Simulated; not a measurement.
# Molecular dynamics of Si8HO16

input.yaml

```yaml
accuracy: low
crystal:
  lattice:
    - [7.16, 0.0, 0.0]
    - [0.0, 7.16, 0.0]
    - [0.0, 0.0, 7.16]
  atoms:
    - { symbol: Si, position: [0.27973424, 0.28049681, 0.28035572] }
    - { symbol: Si, position: [0.22092924, 0.71853086, 0.78402758] }
    - { symbol: Si, position: [0.78360923, 0.22088554, 0.71861014] }
    - { symbol: Si, position: [0.71835659, 0.78407209, 0.22110773] }
    - { symbol: Si, position: [1.01978831, 1.01989296, 1.01977077] }
    - { symbol: Si, position: [0.47777114, -0.01828987, 0.52219868] }
    - { symbol: Si, position: [0.52227485, 0.47819066, -0.01819557] }
    - { symbol: Si, position: [-0.01882847, 0.52253253, 0.47860263] }
    - { symbol: O, position: [0.1494375, 0.15044897, 0.14981162] }
    - { symbol: O, position: [0.3498098, 0.85278894, 0.65609581] }
    - { symbol: O, position: [0.65640785, 0.3498155, 0.85352538] }
    - { symbol: O, position: [0.85255051, 0.65690272, 0.35081406] }
    - { symbol: O, position: [0.63837675, 0.66155828, 0.04795773] }
    - { symbol: O, position: [0.86172519, 0.3399289, 0.54178406] }
    - { symbol: O, position: [0.1377136, 0.83483758, 0.96051289] }
    - { symbol: O, position: [0.35532302, 0.16229311, 0.45883391] }
    - { symbol: O, position: [0.04741497, 0.63817797, 0.66224774] }
    - { symbol: O, position: [0.54127619, 0.86266671, 0.33944393] }
    - { symbol: O, position: [0.96012902, 0.13690923, 0.83429161] }
    - { symbol: O, position: [0.45836367, 0.35621609, 0.16250031] }
    - { symbol: O, position: [0.66119104, 0.04785222, 0.63822439] }
    - { symbol: O, position: [0.33990321, 0.54166673, 0.86215643] }
    - { symbol: O, position: [0.83460905, 0.96022705, 0.13722] }
    - { symbol: O, position: [0.16173147, 0.45901321, 0.35618936] }
    - { symbol: H, position: [0.68275693, 0.68323232, 0.68345129], spin: 0.79 }
magnetization:
  spin_polarized: true
basis:
  ecutwfc: 420.0
kpoints:
  mp_grid: { grid: [1, 1, 1] }
hamiltonian:
  xc: pbe
  dispersion: d3bj
  pseudopotentials: { kind: paw, paw: { folder: soft_1 } }
scf:
  occupations: { method: fermi_dirac, width: 0.05 }
  lower_state_search: "off"
md:
  timestep: 0.5
  n_steps: 250
  ensemble: nvt_nose_hoover
  temperature: 1200.0
  initial_velocities: maxwell_boltzmann
  seed: 595765
  nose_hoover: { tau: 200.0, chain_length: 5 }
```

Command:

```bash
$ dft run input.yaml --threads 1 --pin off --max-ram 3072MiB --backend cpu --events-out ev --progress --plain --runs-dir out
```

It starts from a relaxed structure.

Output, in part (step lines):

```
md step     0: t =     0.00 fs  T =  1200.0 K  F+E_penalty+E_count = -14208.88909353 eV  E_kin = 3.722688 eV  conserved = -14205.16640556 eV  (11 SCF iters)
[... lines left out ...]
```

The steps, from the saved trajectory:

| time (fs) | T (K) | potential energy less start (eV) | conserved less start (meV/atom) |
| --- | --- | --- | --- |
| 0 | 1200 | 0.000 | 0.00 |
| 4 | 936 | 0.821 | 0.07 |
| 8 | 595 | 1.882 | 0.13 |
| 12 | 588 | 1.902 | 0.08 |
| 16 | 592 | 1.892 | 0.05 |
| 20 | 388 | 2.527 | 0.09 |
| 24 | 264 | 2.913 | 0.12 |
| 28 | 426 | 2.413 | 0.08 |
| 32 | 587 | 1.917 | 0.05 |
| 36 | 552 | 2.033 | 0.09 |
| 40 | 579 | 1.957 | 0.10 |
| 44 | 745 | 1.451 | 0.07 |
| 48 | 857 | 1.114 | 0.06 |
| 52 | 845 | 1.166 | 0.06 |
| 56 | 724 | 1.553 | 0.08 |
| 60 | 642 | 1.819 | 0.10 |
| 64 | 660 | 1.775 | 0.07 |
| 68 | 584 | 2.023 | 0.06 |
| 72 | 382 | 2.662 | 0.11 |
| 76 | 350 | 2.767 | 0.11 |
| 80 | 532 | 2.213 | 0.07 |
| 84 | 632 | 1.918 | 0.06 |
| 88 | 602 | 2.029 | 0.09 |
| 92 | 648 | 1.902 | 0.10 |
| 96 | 799 | 1.455 | 0.06 |
| 100 | 803 | 1.467 | 0.05 |
| 104 | 656 | 1.947 | 0.11 |
| 108 | 721 | 1.766 | 0.08 |
| 112 | 835 | 1.437 | 0.05 |
| 116 | 726 | 1.801 | 0.08 |
| 120 | 546 | 2.381 | 0.10 |
| 124 | 483 | 2.596 | 0.10 |

All steps were run. The conserved energy stayed within 0.14 meV per atom of its start (net change 0.097 meV per atom), so the integration is sound. The mean temperature of the second half is 48 % below the set value. A run of 0.12 ps of so small a system gives no equilibrium averages. Limits of this set-up: coarse k mesh, a small cell, in which the defect meets its images, low accuracy level.

Mean squared displacements from the first frame to the last, about the centre of mass: Si 0.06 Å², O 0.11 Å², H 1.37 Å².

Last frame:

```xyz
25
Lattice="7.1600 0.0000 0.0000 0.0000 7.1600 0.0000 0.0000 0.0000 7.1600" Properties=species:S:1:pos:R:3
Si 1.730 1.858 1.878
Si 1.878 5.158 5.594
Si 5.578 1.643 5.091
Si 5.134 5.663 1.748
Si 7.156 7.061 7.171
Si 3.353 -0.080 3.651
Si 3.961 3.341 0.062
Si -0.103 3.891 3.420
O 0.766 1.038 0.906
O 2.491 6.340 4.716
O 4.649 2.315 6.166
O 6.197 5.141 2.881
O 4.829 4.431 0.742
O 6.087 2.686 3.886
O 1.147 5.956 6.967
O 2.281 1.081 3.209
O 0.576 4.616 4.739
O 3.657 6.024 2.280
O 6.723 0.881 5.960
O 3.276 2.372 1.126
O 4.732 0.483 4.340
O 2.951 4.160 6.238
O 5.848 6.870 0.809
O 1.020 3.219 2.476
H 5.757 5.043 5.663
```

Time of the run: 21 min on 1 thread of Arm Neoverse V1, on a shared host, peak memory 0.46 GiB.
